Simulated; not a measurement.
**BGeO (quartet): correlated methods under varied settings at a displaced geometry (v2)**

Aim: run BGeO (quartet) at one geometry under a spread of methods and options, and see what each costs and gives.

Computed with an electronic-structure code, Gaussian basis. Level: the settings change from run to run.

18 further runs of the same task are left out: 4 that didn't finish, 14 set aside as unsound or not needed.

## 1. What is computed

The geometry is a PBE0/def2-TZVP stationary point (not a proven minimum) with its atoms shifted at random (size 0.100 Å). No spin-orbit coupling is included. The filled d shell of Ge may be among the frozen orbitals whatever the setting's name suggests; the logs give the count.

3 atoms, charge 0, spin multiplicity 4.

Atoms are counted from 1 here; the program's logs count them from 0.

Bond lengths: Ge1–B2 1.970 Å, B2–O3 1.219 Å. Angles: Ge1–B2–O3 171.4°.

## 2. BCCD(T)/cc-pVDZ

The input, in.yaml:

```yaml
crystal:
  periodic: [false, false, false]
  atoms:
    - {symbol: Ge, position_ang: [0.084376, 0.005225, 1.714098]}
    - {symbol: B, position_ang: [-0.080498, 0.013599, -0.248909]}
    - {symbol: O, position_ang: [-0.003878, -0.018825, -1.465189]}
basis:
  gaussian: {orbitals: cc-pVDZ}
magnetization: {spin_polarized: false, initial_magnetization: 3}
hamiltonian: {xc: {name: PBE0}}
correlation: {method: bccd_t, electrons: outside_noble_gas}
accuracy: high
```

Run with:

```bash
> dft run in.yaml --threads 1 --pin off --events-out ev --progress --plain --max-ram 2393MiB
```

Output, shortened:

```text
Functional definition: PBE0
  name "PBE0"
  cite "Adamo & Barone, J. Chem. Phys. 110, 6158 (1999) doi:10.1063/1.478522"
  cite "Perdew, Burke & Ernzerhof, Phys. Rev. Lett. 77, 3865 (1996) doi:10.1103/PhysRevLett.77.3865"
  parent pbe
[...]
1052 factors; integrals over basis functions are off by at most 4.4e-9 eV
[...]
mean field -59228.36446655 eV, -2176.6022477184 hartree, gradient 5.8e-8 eV, S^2 3.750000; 0 other end points of the search recorded, 0 dependent functions left out
[...]
16 core orbitals not correlated: weight in the atoms' cores, before any rotation towards them, 0.999 or more for the frozen orbitals, at most 0.000 for the correlated occupied ones
reference -59180.23277700 eV, -2174.8334407521 hartree; 8, 5 occupied and 31, 34 virtual orbitals, 1052 factors
second order -8.87564052 eV of doubles, -0.34151773 eV of singles
cycle   1  -8.45883089 eV  change    7.4e-1 eV  update   1.4e-1
[...]
cycle  27  -8.99523468 eV  change   1.6e-10 eV  update  9.7e-10
perturbative correction -0.39671427 eV, -0.0145789804 hartree
Total energy: -59189.62472595 eV, -2175.1785885099 hartree
```

Run time: 14 s. Hardware: 1 thread of Arm Neoverse V1, shared host.

From the report: correlation -9.3919 eV; largest double amplitude 0.05.

## 3. CCSD(T) on ROHF/cc-pVDZ

The input, in.yaml:

```yaml
crystal:
  periodic: [false, false, false]
  atoms:
    - {symbol: Ge, position_ang: [0.084376, 0.005225, 1.714098]}
    - {symbol: B, position_ang: [-0.080498, 0.013599, -0.248909]}
    - {symbol: O, position_ang: [-0.003878, -0.018825, -1.465189]}
basis:
  gaussian: {orbitals: cc-pVDZ, fitting: {mean_field: def2-universal-jkfit}}
magnetization: {spin_polarized: false, initial_magnetization: 3}
correlation: {method: ccsd_t, electrons: outside_noble_gas}
```

Same command.

Output, shortened:

```text
Functional definition: HF
  name "HF"
  cite "Fock, Z. Phys. 61, 126 (1930) doi:10.1007/BF01340294"
  parent pbe
[...]
418 factors; integrals over basis functions are off by at most 8.9e-2 eV
[...]
mean field -59180.87164356 eV, -2174.8569186651 hartree, gradient 2.6e-6 eV, S^2 3.750000; 4 other end points of the search recorded, 0 dependent functions left out
[...]
determinant -59180.87164356 eV, -2174.8569186651 hartree, with singles and doubles -59189.42307323 eV, -2175.1711779093 hartree
determinant -59178.53167534 eV, -2174.7709264191 hartree, with singles and doubles -59186.41342499 eV, -2175.0605753764 hartree
determinant -59178.52862984 eV, -2174.7708144991 hartree, with singles and doubles -59186.40784701 eV, -2175.0603703895 hartree
16 core orbitals not correlated: weight in the atoms' cores, before any rotation towards them, 1.000 or more for the frozen orbitals, at most 0.000 for the correlated occupied ones
reference -59180.87164356 eV, -2174.8569186651 hartree; 8, 5 occupied and 31, 34 virtual orbitals, 418 factors
second order -8.18880497 eV of doubles, -0.01533958 eV of singles
cycle   1  -8.55437403 eV  change   -2.9e-3 eV  update   2.3e-3
[...]
cycle   9  -8.55528019 eV  change    6.6e-6 eV  update   4.2e-6
perturbative correction -0.34786636 eV, -0.0127838531 hartree
Total energy: -59189.77479011 eV, -2175.1841032663 hartree
```

It took 8 s on 1 thread of Arm Neoverse V1, shared host.

From the report: correlation -8.9031 eV; T1 0.031; largest double amplitude 0.05.

## 4. MRCISD+Q(5,4)/STO-3G

The input, in.yaml:

```yaml
crystal:
  periodic: [false, false, false]
  atoms:
    - {symbol: Ge, position_ang: [0.084376, 0.005225, 1.714098]}
    - {symbol: B, position_ang: [-0.080498, 0.013599, -0.248909]}
    - {symbol: O, position_ang: [-0.003878, -0.018825, -1.465189]}
basis:
  gaussian: {orbitals: STO-3G}
magnetization: {spin_polarized: false, initial_magnetization: 3}
correlation: {method: fic_mrcisd_q, electrons: outside_noble_gas, active_space: {window: {electrons: 5, orbitals: 4}}}
```

The command is unchanged.

Output, shortened:

```text
Functional definition: HF
  name "HF"
  cite "Fock, Z. Phys. 61, 126 (1930) doi:10.1007/BF01340294"
  parent pbe
[...]
311 factors; integrals over basis functions are off by at most 3.7e-5 eV
[...]
mean field -58502.08166484 eV, -2149.9118470477 hartree, gradient 1.5e-6 eV, S^2 3.750000; 2 other end points of the search recorded, 0 dependent functions left out
reference -58502.08166484 eV, -2149.9118470477 hartree; 24, 21 occupied and 4, 7 virtual orbitals, 311 factors
state -58502.08166484 eV, -2149.9118470477 hartree
contracted CI cycle   1: correlation 0.00000000 eV, 0.0000000000 hartree, residual 1.37e1 eV
contracted CI cycle   2: correlation -3.22716504 eV, -0.1185961276 hartree, residual 3.18e0 eV
contracted CI cycle   3: correlation -3.53131794 eV, -0.1297735407 hartree, residual 1.28e0 eV
contracted CI cycle   4: correlation -3.58031595 eV, -0.1315741843 hartree, residual 4.17e-1 eV
contracted CI cycle   5: correlation -3.58423668 eV, -0.1317182687 hartree, residual 1.63e-1 eV
contracted CI cycle   6: correlation -3.58486884 eV, -0.1317415001 hartree, residual 5.19e-2 eV
contracted CI cycle   7: correlation -3.58493298 eV, -0.1317438571 hartree, residual 1.88e-2 eV
contracted CI cycle   8: correlation -3.58494135 eV, -0.1317441646 hartree, residual 6.84e-3 eV
contracted CI cycle   9: correlation -3.58494254 eV, -0.1317442084 hartree, residual 2.24e-3 eV
contracted CI cycle  10: correlation -3.58494268 eV, -0.1317442135 hartree, residual 6.93e-4 eV
state -58502.08166484 eV, -2149.9118470477 hartree; corrected -58505.99520052 eV, -2150.0556668312 hartree
WARN: 1 active orbitals are nearly empty or full. The corrections depend on them more than the energy does, and are more stable in an active space without them
Total energy: -58505.99520052 eV, -2150.0556668312 hartree
```

It took 1.1 s on 1 thread of Arm Neoverse V1, shared host.

From the report: 3 determinants; active occupations 2.00, 1.00, 1.00, 1.00. The report marks this result as in doubt.

## 5. HF/cc-pVDZ

The input, in.yaml:

```yaml
crystal:
  periodic: [false, false, false]
  atoms:
    - {symbol: Ge, position_ang: [0.084376, 0.005225, 1.714098]}
    - {symbol: B, position_ang: [-0.080498, 0.013599, -0.248909]}
    - {symbol: O, position_ang: [-0.003878, -0.018825, -1.465189]}
basis:
  gaussian: {orbitals: cc-pVDZ}
magnetization: {spin_polarized: true, initial_magnetization: 3}
hamiltonian: {xc: hf}
scf: {lower_state_search: light}
output: {orbitals: {seedname: orbitals}}
```

The command is unchanged.

Output:

```text
Functional definition: HF
  name "HF"
  cite "Fock, Z. Phys. 61, 126 (1930) doi:10.1007/BF01340294"
  parent pbe
  exchange = exact_x
  correlation = 0
589 factors; integrals over basis functions are off by at most 9.1e-4 eV
mean field evaluation 1: about -59175.8523 eV, gradient 2.8e1 eV
mean field evaluation 2: about -59175.9041 eV, gradient 2.8e1 eV
mean field evaluation 4: about -59180.4616 eV, gradient 3.9e0 eV
mean field evaluation 8: about -59180.9053 eV, gradient 6.5e-1 eV
mean field evaluation 16: about -59180.9246 eV, gradient 1.3e-5 eV
mean field evaluation 32: about -59173.8533 eV, gradient 8.2e0 eV
mean field -59180.92463038 eV, -2174.8588658949 hartree, gradient 1.3e-5 eV, S^2 3.754051; 0 other end points of the search recorded, 0 dependent functions left out
reference -59180.92463038 eV, -2174.8588658949 hartree; 24, 21 occupied and 31, 34 virtual orbitals, 589 factors
Total energy: -59180.92463038 eV, -2174.8588658949 hartree
```

Wall time 1.3 s (1 thread of Arm Neoverse V1, shared host).

From the report: ⟨S²⟩ of the determinant 3.754 (pure quartet: 3.75).

## 6. CCSDT(Q) on ROHF/STO-3G

The input, in.yaml:

```yaml
crystal:
  periodic: [false, false, false]
  atoms:
    - {symbol: Ge, position_ang: [0.084376, 0.005225, 1.714098]}
    - {symbol: B, position_ang: [-0.080498, 0.013599, -0.248909]}
    - {symbol: O, position_ang: [-0.003878, -0.018825, -1.465189]}
basis:
  gaussian: {orbitals: STO-3G}
magnetization: {spin_polarized: false, initial_magnetization: 3}
correlation: {method: ccsdt_q, electrons: outside_noble_gas}
scf: {omitted_lower_state_checks: [cluster_reference]}
output: {forces: true}
```

Launched as before.

Output, shortened:

```text
Functional definition: HF
  name "HF"
  cite "Fock, Z. Phys. 61, 126 (1930) doi:10.1007/BF01340294"
  parent pbe
[...]
383 factors; integrals over basis functions are off by at most 5.0e-8 eV
[...]
mean field -58502.08181866 eV, -2149.9118527005 hartree, gradient 1.6e-6 eV, S^2 3.750000; 2 other end points of the search recorded, 0 dependent functions left out
16 core orbitals not correlated, not the lowest: weight in the atoms' cores, before any rotation towards them, 0.892 or more for the frozen orbitals, at most 0.070 for the correlated occupied ones
reference -58502.08181866 eV, -2149.9118527005 hartree; 8, 5 occupied and 4, 7 virtual orbitals, 383 factors
second order -3.55752343 eV of doubles, -0.00349124 eV of singles
cycle   1  -3.36401200 eV  change    2.0e-1 eV  update   1.4e-1
[...]
cycle  20  -4.04102072 eV  change   -4.0e-7 eV  update   4.9e-7
perturbative correction 0.02872942 eV, 0.0010557866 hartree
[...]
Total energy: -58506.09410996 eV, -2150.0593016863 hartree
Atom 0 at     0.084376     0.005225     1.714098 Å, force    -0.326513     0.039588    -2.171370 eV/Å
Atom 1 at    -0.080498     0.013599    -0.248909 Å, force     0.528979    -0.075766     2.650212 eV/Å
Atom 2 at    -0.003878    -0.018825    -1.465189 Å, force    -0.202466     0.036178    -0.478842 eV/Å
Dipole moment:     0.006972     0.005262     0.501971 e Å
Checks for a lower state left out: cluster_reference
```

Wall time 11 s (1 thread of Arm Neoverse V1, shared host); peak memory 0.26 GiB.

From the report: correlation -4.0123 eV; T1 0.022; largest double amplitude 0.10.

## 7. BCCD on UHF/cc-pVDZ

The input, in.yaml:

```yaml
crystal:
  periodic: [false, false, false]
  atoms:
    - {symbol: Ge, position_ang: [0.084376, 0.005225, 1.714098]}
    - {symbol: B, position_ang: [-0.080498, 0.013599, -0.248909]}
    - {symbol: O, position_ang: [-0.003878, -0.018825, -1.465189]}
basis:
  gaussian: {orbitals: cc-pVDZ}
magnetization: {spin_polarized: true, initial_magnetization: 3}
correlation: {method: bccd, electrons: outside_noble_gas, diis_vectors: 12}
scf: {lower_state_search: full}
```

Launched as before.

Output, shortened:

```text
Functional definition: HF
  name "HF"
  cite "Fock, Z. Phys. 61, 126 (1930) doi:10.1007/BF01340294"
  parent pbe
[...]
589 factors; integrals over basis functions are off by at most 9.1e-4 eV
[...]
mean field -59180.92463038 eV, -2174.8588658949 hartree, gradient 9.6e-6 eV, S^2 3.754051; 7 other end points of the search recorded, 0 dependent functions left out
determinant -59180.92463038 eV, -2174.8588658949 hartree, with singles and doubles -59189.44533084 eV, -2175.1719958612 hartree
determinant -59178.75227390 eV, -2174.7790332669 hartree, with singles and doubles -59186.43203519 eV, -2175.0612592888 hartree
determinant -59178.74303975 eV, -2174.7786939183 hartree, with singles and doubles -59186.41824487 eV, -2175.0607525038 hartree
determinant -59178.72915584 eV, -2174.7781836937 hartree, with singles and doubles -59186.44154191 eV, -2175.0616086543 hartree
16 core orbitals not correlated: weight in the atoms' cores, before any rotation towards them, 0.999 or more for the frozen orbitals, at most 0.000 for the correlated occupied ones
reference -59180.92463038 eV, -2174.8588658949 hartree; 8, 5 occupied and 31, 34 virtual orbitals, 589 factors
second order -8.17325556 eV of doubles, -0.00000000 eV of singles
cycle   1  -8.46925537 eV  change    5.1e-2 eV  update   2.5e-2
[...]
cycle  11  -8.47774379 eV  change    3.2e-6 eV  update   7.6e-6
Total energy: -59189.40237417 eV, -2175.1704172327 hartree
```

Run time: 12 s. Hardware: 1 thread of Arm Neoverse V1, shared host.

From the report: ⟨S²⟩ of the determinant 3.754 (pure quartet: 3.75); correlation -8.4777 eV; largest double amplitude 0.05.

## 8. MP2 on UHF/cc-pVDZ

Edit in.yaml of step 7 so:

```diff
@@ -9,3 +9,5 @@
 magnetization: {spin_polarized: true, initial_magnetization: 3}
-correlation: {method: bccd, electrons: outside_noble_gas, diis_vectors: 12}
+correlation: {method: mp2, electrons: valence}
+accuracy: high
 scf: {lower_state_search: full}
+output: {forces: true}
```

The command is unchanged.

Output, shortened:

```text
Functional definition: HF
  name "HF"
  cite "Fock, Z. Phys. 61, 126 (1930) doi:10.1007/BF01340294"
  parent pbe
[...]
1052 factors; integrals over basis functions are off by at most 4.4e-9 eV
[...]
mean field -59180.92469720 eV, -2174.8588683507 hartree, gradient 1.3e-8 eV, S^2 3.754051; 6 other end points of the search recorded, 0 dependent functions left out
11 core orbitals not correlated: weight in the atoms' cores, before any rotation towards them, 1.000 or more for the frozen orbitals, at most 0.000 for the correlated occupied ones
reference -59180.92469720 eV, -2174.8588683507 hartree; 13, 10 occupied and 31, 34 virtual orbitals, 1052 factors
second order -8.64510605 eV of doubles, -0.00000000 eV of singles
[...]
Total energy: -59189.56980325 eV, -2175.1765701381 hartree
Atom 0 at     0.084376     0.005225     1.714098 Å, force    -0.119638     0.030368     0.387696 eV/Å
Atom 1 at    -0.080498     0.013599    -0.248909 Å, force     0.337881    -0.070453     0.047274 eV/Å
Atom 2 at    -0.003878    -0.018825    -1.465189 Å, force    -0.218243     0.040085    -0.434970 eV/Å
Dipole moment:    -0.005214     0.009486     0.625852 e Å
```

Wall time 9 s (1 thread of Arm Neoverse V1, shared host).

From the report: ⟨S²⟩ of the determinant 3.754 (pure quartet: 3.75).

## 9. CCSD(T) on UHF/def2-SVP

Edit in.yaml of step 8 so:

```diff
@@ -7,7 +7,6 @@
 basis:
-  gaussian: {orbitals: cc-pVDZ}
+  gaussian: {orbitals: def2-SVP}
 magnetization: {spin_polarized: true, initial_magnetization: 3}
-correlation: {method: mp2, electrons: valence}
+correlation: {method: ccsd_t, electrons: valence}
 accuracy: high
-scf: {lower_state_search: full}
-output: {forces: true}
+scf: {lower_state_search: off}
```

Launched as before.

Output, shortened:

```text
Functional definition: HF
  name "HF"
  cite "Fock, Z. Phys. 61, 126 (1930) doi:10.1007/BF01340294"
  parent pbe
[...]
1080 factors; integrals over basis functions are off by at most 4.5e-9 eV
[...]
mean field -59172.26593087 eV, -2174.5406645571 hartree, gradient 1.4e-8 eV, S^2 3.754237; 0 other end points of the search recorded, 0 dependent functions left out
11 core orbitals not correlated: weight in the atoms' cores, before any rotation towards them, 1.000 or more for the frozen orbitals, at most 0.000 for the correlated occupied ones
reference -59172.26593087 eV, -2174.5406645571 hartree; 13, 10 occupied and 36, 39 virtual orbitals, 1080 factors
second order -11.77881318 eV of doubles, -0.00000000 eV of singles
cycle   1  -11.24878598 eV  change    5.3e-1 eV  update   1.2e-1
[...]
cycle  27  -11.81998453 eV  change  -9.9e-10 eV  update  7.4e-10
perturbative correction -0.44422799 eV, -0.0163250776 hartree
Total energy: -59184.53014339 eV, -2174.9913660542 hartree
Checks for a lower state left out: stability, starts, cluster_reference, orbital_swaps, neighbouring_geometries, increment
```

Wall time 8.5 s (1 thread of Arm Neoverse V1, shared host); peak memory 0.27 GiB.

From the report: ⟨S²⟩ of the determinant 3.754 (pure quartet: 3.75); correlation -12.2642 eV; T1 0.023; largest double amplitude 0.05.

## 10. BCCD on UHF/STO-3G

Edit in.yaml of step 9 so:

```diff
@@ -7,6 +7,5 @@
 basis:
-  gaussian: {orbitals: def2-SVP}
+  gaussian: {orbitals: STO-3G}
 magnetization: {spin_polarized: true, initial_magnetization: 3}
-correlation: {method: ccsd_t, electrons: valence}
-accuracy: high
-scf: {lower_state_search: off}
+correlation: {method: bccd, electrons: valence}
+output: {forces: true}
```

The command is unchanged.

Output, shortened:

```text
Functional definition: HF
  name "HF"
  cite "Fock, Z. Phys. 61, 126 (1930) doi:10.1007/BF01340294"
  parent pbe
[...]
311 factors; integrals over basis functions are off by at most 3.7e-5 eV
[...]
mean field -58502.11516902 eV, -2149.9130783037 hartree, gradient 1.8e-6 eV, S^2 3.778341; 4 other end points of the search recorded, 0 dependent functions left out
determinant -58502.11516902 eV, -2149.9130783037 hartree, with singles and doubles -58505.90799836 eV, -2150.0524622110 hartree
determinant -58498.86980665 eV, -2149.7938134364 hartree, with singles and doubles -58501.47208370 eV, -2149.8894453541 hartree
determinant -58498.86526244 eV, -2149.7936464398 hartree, with singles and doubles -58501.49339689 eV, -2149.8902285992 hartree
11 core orbitals not correlated: weight in the atoms' cores, before any rotation towards them, 1.000 or more for the frozen orbitals, at most 0.000 for the correlated occupied ones
reference -58502.11516902 eV, -2149.9130783037 hartree; 13, 10 occupied and 4, 7 virtual orbitals, 311 factors
second order -3.51860343 eV of doubles, -0.00000000 eV of singles
cycle   1  -3.75598884 eV  change    3.7e-2 eV  update   3.6e-2
[...]
cycle  14  -3.72547552 eV  change   -1.3e-6 eV  update   8.4e-7
[...]
Total energy: -58505.84064455 eV, -2150.0499870040 hartree
Atom 0 at     0.084376     0.005225     1.714098 Å, force    -0.343438     0.040706    -2.353568 eV/Å
Atom 1 at    -0.080498     0.013599    -0.248909 Å, force     0.619376    -0.107420     1.707616 eV/Å
Atom 2 at    -0.003878    -0.018825    -1.465189 Å, force    -0.275938     0.066713     0.645952 eV/Å
Dipole moment:     0.007098     0.005232     0.501709 e Å
```

Run time: 2.3 s. Hardware: 1 thread of Arm Neoverse V1, shared host.

From the report: ⟨S²⟩ of the determinant 3.778 (pure quartet: 3.75); correlation -3.7255 eV; largest double amplitude 0.09.

## 11. All runs side by side

 † marks a result that the program doubts.

```csv
level,correlated,functions,energy (eV),time
BCCD(T)/cc-pVDZ (on PBE0 orbitals),outside noble gas,55,-59189.6247,14 s
CCSD(T) on ROHF/cc-pVDZ,outside noble gas,55,-59189.7748,8 s
"MRCISD+Q(5,4)/STO-3G †",outside noble gas,28,-58505.9952,1.1 s
HF/cc-pVDZ,,55,-59180.9246,1.3 s
CCSDT(Q) on ROHF/STO-3G,outside noble gas,28,-58506.0941,11 s
BCCD on UHF/cc-pVDZ,outside noble gas,55,-59189.4024,12 s
MP2 on UHF/cc-pVDZ,valence,55,-59189.5698,9 s
CCSD(T) on UHF/def2-SVP,valence,60,-59184.5301,8.5 s
BCCD on UHF/STO-3G,valence,28,-58505.8406,2.3 s
```

## 12. Outcome

| quantity | value |
| --- | --- |
| runs | 9 |
| quickest | MRCISD+Q(5,4)/STO-3G †, 1.1 s |
| slowest | BCCD(T)/cc-pVDZ (on PBE0 orbitals), 14 s |

What this shows: Total energies in different bases, with other cores or another treatment of relativity can't be set against each other. BCCD(T)/cc-pVDZ (on PBE0 orbitals) took 12 times as long as MRCISD+Q(5,4)/STO-3G †; the jobs differ in more than the method.
